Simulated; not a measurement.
# SiGeHO (doublet): one geometry, many settings

What do other methods and options give for SiGeHO (doublet) at this geometry, and how long do they take?

Method: the settings change from run to run; program: unnamed code, Gaussian basis.

20 further runs of the same task are left out: 8 that didn't finish, 12 set aside as unsound or not needed. Runs told in other sessions of the task aren't counted.

**1. The system**

The geometry is a PBE0/def2-TZVP stationary point (not a proven minimum). No spin-orbit coupling is included. The filled d shell of Ge may be among the frozen orbitals whatever the setting's name suggests.

4 atoms, charge 0, spin multiplicity 2.

Atoms are counted from 1 here; the program's logs count them from 0.

Bond lengths: O1–Ge2 2.096 Å, O1–Si3 1.804 Å, O1–H4 0.961 Å, Ge2–Si3 2.348 Å. Angles: Ge2–O1–Si3 73.6°, Ge2–O1–H4 126.9°, Si3–O1–H4 121.7°, O1–Ge2–Si3 47.5°, O1–Si3–Ge2 58.9°.

**2. CASSCF(1,3)/STO-3G**

in.yaml reads:

```yaml
crystal:
  periodic: [false, false, false]
  atoms:
    - {symbol: O, position_ang: [0.093715, -1.138331, 0.921655]}
    - {symbol: Ge, position_ang: [-0.008184, 0.055836, -0.797363]}
    - {symbol: Si, position_ang: [-0.012828, 0.568824, 1.494196]}
    - {symbol: H, position_ang: [-0.540319, -1.804678, 1.199745]}
basis:
  gaussian: {orbitals: STO-3G}
magnetization: {spin_polarized: false, initial_magnetization: 1}
correlation: {active_space: {window: {electrons: 1, orbitals: 3}}}
```

Started as:

```sh
$ dft run in.yaml --threads 1 --pin off --events-out ev --progress --plain --max-ram 2393MiB
```

Standard output:

```text
Functional definition: HF
  name "HF"
  cite "Fock, Z. Phys. 61, 126 (1930) doi:10.1007/BF01340294"
  parent pbe
  exchange = exact_x
  correlation = 0
357 factors; integrals over basis functions are off by at most 4.5e-5 eV
mean field evaluation 1: about -65623.5684 eV, gradient 1.5e1 eV
mean field evaluation 2: about -65623.6281 eV, gradient 1.5e1 eV
mean field evaluation 4: about -65624.5452 eV, gradient 2.0e0 eV
mean field evaluation 8: about -65624.6496 eV, gradient 6.9e-2 eV
mean field evaluation 16: about -65623.0039 eV, gradient 5.1e-1 eV
mean field -65624.64933344 eV, -2411.6613810190 hartree, gradient 1.7e-6 eV, S^2 0.750000; 3 other end points of the search recorded, 0 dependent functions left out
reference -65624.64933344 eV, -2411.6613810190 hartree; 28, 27 occupied and 5, 6 virtual orbitals, 357 factors
state -65624.64933344 eV, -2411.6613810190 hartree
Total energy: -65624.64933344 eV, -2411.6613810190 hartree
```

Wall time 0.99 s (1 thread of Arm Neoverse V1, shared host).

From the report: 3 determinants; active occupations 1.00, 0.00, 0.00. With so small a space the active step adds no correlation: the energy is the mean field's.

**3. HF (ROHF)/STO-3G**

Changes to in.yaml since step 2:

```diff
@@ -8,4 +8,5 @@
 basis:
-  gaussian: {orbitals: STO-3G}
+  gaussian: {orbitals: STO-3G, fitting: {mean_field: def2-universal-jkfit}}
 magnetization: {spin_polarized: false, initial_magnetization: 1}
-correlation: {active_space: {window: {electrons: 1, orbitals: 3}}}
+hamiltonian: {xc: hf}
+output: {forces: true, orbitals: {seedname: orbitals}}
```

Launched as before.

Standard output:

```text
Functional definition: HF
  name "HF"
  cite "Fock, Z. Phys. 61, 126 (1930) doi:10.1007/BF01340294"
  parent pbe
  exchange = exact_x
  correlation = 0
489 factors; integrals over basis functions are off by at most 1.6e-2 eV
mean field evaluation 1: about -65623.6509 eV, gradient 1.5e1 eV
mean field evaluation 2: about -65624.3732 eV, gradient 5.8e0 eV
mean field evaluation 4: about -65624.6173 eV, gradient 9.4e-1 eV
mean field evaluation 8: about -65624.6719 eV, gradient 8.1e-4 eV
mean field evaluation 16: about -65623.0456 eV, gradient 4.4e-1 eV
mean field -65624.67192526 eV, -2411.6622112529 hartree, gradient 1.6e-5 eV, S^2 0.750000; 0 other end points of the search recorded, 0 dependent functions left out
the calculation of the forces begins
reference -65624.67192526 eV, -2411.6622112529 hartree; 28, 27 occupied and 5, 6 virtual orbitals, 489 factors
Total energy: -65624.67192526 eV, -2411.6622112529 hartree
Atom 0 at     0.093715    -1.138331     0.921655 Å, force     1.077545     2.650344    -1.571028 eV/Å
Atom 1 at    -0.008184     0.055836    -0.797363 Å, force     0.080942    -0.464456     2.779804 eV/Å
Atom 2 at    -0.012828     0.568824     1.494196 Å, force    -0.047402    -1.283715    -1.816925 eV/Å
Atom 3 at    -0.540319    -1.804678     1.199745 Å, force    -1.111085    -0.902173     0.608149 eV/Å
Dipole moment:    -0.174012     0.003321     0.471095 e Å
```

Run time: 0.51 s. Hardware: 1 thread of Arm Neoverse V1, shared host.

**4. HF (ROHF)/cc-pVDZ**

Changes to in.yaml since step 3:

```diff
@@ -8,5 +8,5 @@
 basis:
-  gaussian: {orbitals: STO-3G, fitting: {mean_field: def2-universal-jkfit}}
+  gaussian: {orbitals: cc-pVDZ}
 magnetization: {spin_polarized: false, initial_magnetization: 1}
 hamiltonian: {xc: hf}
-output: {forces: true, orbitals: {seedname: orbitals}}
+output: {orbitals: {seedname: orbitals}}
```

Launched as before.

Standard output:

```text
Functional definition: HF
  name "HF"
  cite "Fock, Z. Phys. 61, 126 (1930) doi:10.1007/BF01340294"
  parent pbe
  exchange = exact_x
  correlation = 0
685 factors; integrals over basis functions are off by at most 1.0e-3 eV
mean field evaluation 1: about -66384.9519 eV, gradient 2.8e1 eV
mean field evaluation 2: about -66384.9577 eV, gradient 2.8e1 eV
mean field evaluation 4: about -66386.6237 eV, gradient 2.6e0 eV
mean field evaluation 8: about -66386.6851 eV, gradient 2.1e-1 eV
mean field evaluation 16: about -66333.4508 eV, gradient 1.4e2 eV
mean field evaluation 32: about -66384.9395 eV, gradient 8.8e0 eV
mean field evaluation 64: about -66384.2516 eV, gradient 1.2e0 eV
mean field evaluation 96: about -66385.5808 eV, gradient 2.0e0 eV
mean field -66386.68899353 eV, -2439.6658219984 hartree, gradient 5.2e-5 eV, S^2 0.750000; 0 other end points of the search recorded, 0 dependent functions left out
reference -66386.68899353 eV, -2439.6658219984 hartree; 28, 27 occupied and 36, 37 virtual orbitals, 685 factors
Total energy: -66386.68899353 eV, -2439.6658219984 hartree
```

Wall time 2.6 s (1 thread of Arm Neoverse V1, shared host).

**5. MP2 on ROHF/cc-pVDZ**

Changes to in.yaml since step 4:

```diff
@@ -10,3 +10,3 @@
 magnetization: {spin_polarized: false, initial_magnetization: 1}
-hamiltonian: {xc: hf}
-output: {orbitals: {seedname: orbitals}}
+correlation: {method: mp2, electrons: outside_noble_gas}
+output: {forces: true}
```

Same command.

Standard output:

```text
Functional definition: HF
  name "HF"
  cite "Fock, Z. Phys. 61, 126 (1930) doi:10.1007/BF01340294"
  parent pbe
  exchange = exact_x
  correlation = 0
685 factors; integrals over basis functions are off by at most 1.0e-3 eV
mean field evaluation 1: about -66384.9519 eV, gradient 2.8e1 eV
mean field evaluation 2: about -66384.9577 eV, gradient 2.8e1 eV
mean field evaluation 4: about -66386.6237 eV, gradient 2.6e0 eV
mean field evaluation 8: about -66386.6851 eV, gradient 2.1e-1 eV
mean field evaluation 16: about -66386.5838 eV, gradient 1.2e0 eV
mean field -66386.68899353 eV, -2439.6658219984 hartree, gradient 1.6e-6 eV, S^2 0.750000; 4 other end points of the search recorded, 0 dependent functions left out
mean field evaluation 32: about -66386.6722 eV, gradient 1.9e0 eV
mean field evaluation 64: about -66386.5755 eV, gradient 1.2e0 eV
mean field evaluation 96: about -66386.7492 eV, gradient 4.0e-1 eV
20 core orbitals not correlated: weight in the atoms' cores, before any rotation towards them, 0.998 or more for the frozen orbitals, at most 0.003 for the correlated occupied ones
reference -66386.68899353 eV, -2439.6658219984 hartree; 8, 7 occupied and 36, 37 virtual orbitals, 685 factors
second order -9.09080200 eV of doubles, -0.03882198 eV of singles
the calculation of the forces begins
Total energy: -66395.81861752 eV, -2440.0013294915 hartree
Atom 0 at     0.093715    -1.138331     0.921655 Å, force     0.400064    -0.629244    -0.383805 eV/Å
Atom 1 at    -0.008184     0.055836    -0.797363 Å, force    -0.000246    -0.001361    -0.390605 eV/Å
Atom 2 at    -0.012828     0.568824     1.494196 Å, force    -0.064834     0.970489     0.609201 eV/Å
Atom 3 at    -0.540319    -1.804678     1.199745 Å, force    -0.334983    -0.339884     0.165209 eV/Å
Dipole moment:    -0.181542    -0.224582     0.030178 e Å
```

Run time: 10 s. Hardware: 1 thread of Arm Neoverse V1, shared host.

**6. BCCD on ROHF/cc-pVDZ**

Changes to in.yaml since step 5:

```diff
@@ -10,3 +10,3 @@
 magnetization: {spin_polarized: false, initial_magnetization: 1}
-correlation: {method: mp2, electrons: outside_noble_gas}
-output: {forces: true}
+correlation: {method: bccd, electrons: outside_noble_gas}
+scf: {lower_state_search: off}
```

The command is unchanged.

Standard output:

```text
Functional definition: HF
  name "HF"
  cite "Fock, Z. Phys. 61, 126 (1930) doi:10.1007/BF01340294"
  parent pbe
  exchange = exact_x
  correlation = 0
these checks for a lower state are left out or cut short: stability, starts, cluster_reference, orbital_swaps, neighbouring_geometries, increment
685 factors; integrals over basis functions are off by at most 1.0e-3 eV
mean field evaluation 1: about -66384.9519 eV, gradient 2.8e1 eV
mean field evaluation 2: about -66384.9577 eV, gradient 2.8e1 eV
mean field evaluation 4: about -66386.6237 eV, gradient 2.6e0 eV
mean field evaluation 8: about -66386.6851 eV, gradient 2.1e-1 eV
mean field -66386.68899353 eV, -2439.6658219984 hartree, gradient 1.6e-6 eV, S^2 0.750000; 0 other end points of the search recorded, 0 dependent functions left out
20 core orbitals not correlated: weight in the atoms' cores, before any rotation towards them, 0.998 or more for the frozen orbitals, at most 0.003 for the correlated occupied ones
reference -66386.68899353 eV, -2439.6658219984 hartree; 8, 7 occupied and 36, 37 virtual orbitals, 685 factors
second order -9.09080200 eV of doubles, -0.03882198 eV of singles
cycle   1  -9.49622930 eV  change   -3.7e-1 eV  update   1.1e-1
cycle   2  -9.82330105 eV  change   -3.3e-1 eV  update   4.2e-2
cycle   3  -9.92917024 eV  change   -1.1e-1 eV  update   2.8e-2
cycle   4  -9.92132596 eV  change    7.8e-3 eV  update   1.3e-2
cycle   5  -9.91579702 eV  change    5.5e-3 eV  update   8.9e-3
cycle   6  -9.91526962 eV  change    5.3e-4 eV  update   5.6e-3
cycle   7  -9.91266865 eV  change    2.6e-3 eV  update   3.4e-3
cycle   8  -9.91377662 eV  change   -1.1e-3 eV  update   2.5e-3
cycle   9  -9.91469121 eV  change   -9.1e-4 eV  update   1.8e-3
cycle  10  -9.91415575 eV  change    5.4e-4 eV  update   1.4e-3
cycle  11  -9.91436829 eV  change   -2.1e-4 eV  update   1.1e-3
cycle  12  -9.91441286 eV  change   -4.5e-5 eV  update   6.9e-4
cycle  13  -9.91445774 eV  change   -4.5e-5 eV  update   3.8e-4
cycle  14  -9.91445887 eV  change   -1.1e-6 eV  update   2.1e-4
cycle  15  -9.91440219 eV  change    5.7e-5 eV  update   1.0e-4
cycle  16  -9.91436334 eV  change    3.9e-5 eV  update   5.1e-5
cycle  17  -9.91436062 eV  change    2.7e-6 eV  update   3.1e-5
cycle  18  -9.91436398 eV  change   -3.4e-6 eV  update   1.9e-5
cycle  19  -9.91437088 eV  change   -6.9e-6 eV  update   1.2e-5
Total energy: -66396.60336441 eV, -2440.0301684078 hartree
Checks for a lower state left out: stability, starts, cluster_reference, orbital_swaps, neighbouring_geometries, increment
```

Run time: 4.1 s. Hardware: 1 thread of Arm Neoverse V1, shared host.

From the report: correlation -9.9144 eV; largest double amplitude 0.07.

**7. CCSD on ROHF/6-31G**

Changes to in.yaml since step 6:

```diff
@@ -8,5 +8,5 @@
 basis:
-  gaussian: {orbitals: cc-pVDZ}
+  gaussian: {orbitals: 6-31G}
 magnetization: {spin_polarized: false, initial_magnetization: 1}
-correlation: {method: bccd, electrons: outside_noble_gas}
-scf: {lower_state_search: off}
+correlation: {method: ccsd, electrons: outside_noble_gas, diis_vectors: 4}
+scf: {omitted_lower_state_checks: [cluster_reference]}
```

The command is unchanged.

Standard output:

```text
Functional definition: HF
  name "HF"
  cite "Fock, Z. Phys. 61, 126 (1930) doi:10.1007/BF01340294"
  parent pbe
  exchange = exact_x
  correlation = 0
these checks for a lower state are left out or cut short: cluster_reference
497 factors; integrals over basis functions are off by at most 2.9e-4 eV
mean field evaluation 1: about -66374.8296 eV, gradient 2.7e1 eV
mean field evaluation 2: about -66374.8942 eV, gradient 2.7e1 eV
mean field evaluation 4: about -66376.4338 eV, gradient 2.3e0 eV
mean field evaluation 8: about -66376.4844 eV, gradient 4.2e-1 eV
mean field evaluation 16: about -66376.5013 eV, gradient 4.0e-5 eV
mean field evaluation 32: about -66376.4663 eV, gradient 8.1e-1 eV
mean field -66376.50131242 eV, -2439.2914316230 hartree, gradient 2.0e-6 eV, S^2 0.750000; 6 other end points of the search recorded, 0 dependent functions left out
20 core orbitals not correlated: weight in the atoms' cores, before any rotation towards them, 0.994 or more for the frozen orbitals, at most 0.006 for the correlated occupied ones
reference -66376.50131242 eV, -2439.2914316230 hartree; 8, 7 occupied and 25, 26 virtual orbitals, 497 factors
second order -5.64093839 eV of doubles, -0.01593168 eV of singles
cycle   1  -5.83439318 eV  change   -1.8e-1 eV  update   1.1e-1
cycle   2  -6.12344879 eV  change   -2.9e-1 eV  update   4.4e-2
cycle   3  -6.23230121 eV  change   -1.1e-1 eV  update   2.9e-2
cycle   4  -6.23615799 eV  change   -3.9e-3 eV  update   1.6e-2
cycle   5  -6.24054520 eV  change   -4.4e-3 eV  update   9.5e-3
cycle   6  -6.24032832 eV  change    2.2e-4 eV  update   6.6e-3
cycle   7  -6.24179077 eV  change   -1.5e-3 eV  update   5.4e-3
cycle   8  -6.24425742 eV  change   -2.5e-3 eV  update   4.4e-3
cycle   9  -6.24823659 eV  change   -4.0e-3 eV  update   3.5e-3
cycle  10  -6.24910049 eV  change   -8.6e-4 eV  update   2.3e-3
cycle  11  -6.24933053 eV  change   -2.3e-4 eV  update   1.4e-3
cycle  12  -6.24881842 eV  change    5.1e-4 eV  update   8.7e-4
cycle  13  -6.24863678 eV  change    1.8e-4 eV  update   4.9e-4
cycle  14  -6.24892824 eV  change   -2.9e-4 eV  update   3.0e-4
cycle  15  -6.24904630 eV  change   -1.2e-4 eV  update   2.1e-4
cycle  16  -6.24931536 eV  change   -2.7e-4 eV  update   1.3e-4
cycle  17  -6.24932306 eV  change   -7.7e-6 eV  update   8.5e-5
cycle  18  -6.24936792 eV  change   -4.5e-5 eV  update   7.0e-5
cycle  19  -6.24936449 eV  change    3.4e-6 eV  update   5.8e-5
cycle  20  -6.24936667 eV  change   -2.2e-6 eV  update   4.3e-5
cycle  21  -6.24938339 eV  change   -1.7e-5 eV  update   3.0e-5
cycle  22  -6.24939574 eV  change   -1.2e-5 eV  update   2.0e-5
cycle  23  -6.24940909 eV  change   -1.3e-5 eV  update   1.1e-5
Total energy: -66382.75072151 eV, -2439.5210931710 hartree
Checks for a lower state left out: cluster_reference
```

Wall time 2.9 s (1 thread of Arm Neoverse V1, shared host).

From the report: correlation -6.2494 eV; T1 0.045; largest double amplitude 0.07.

[end of part 1 of 2]
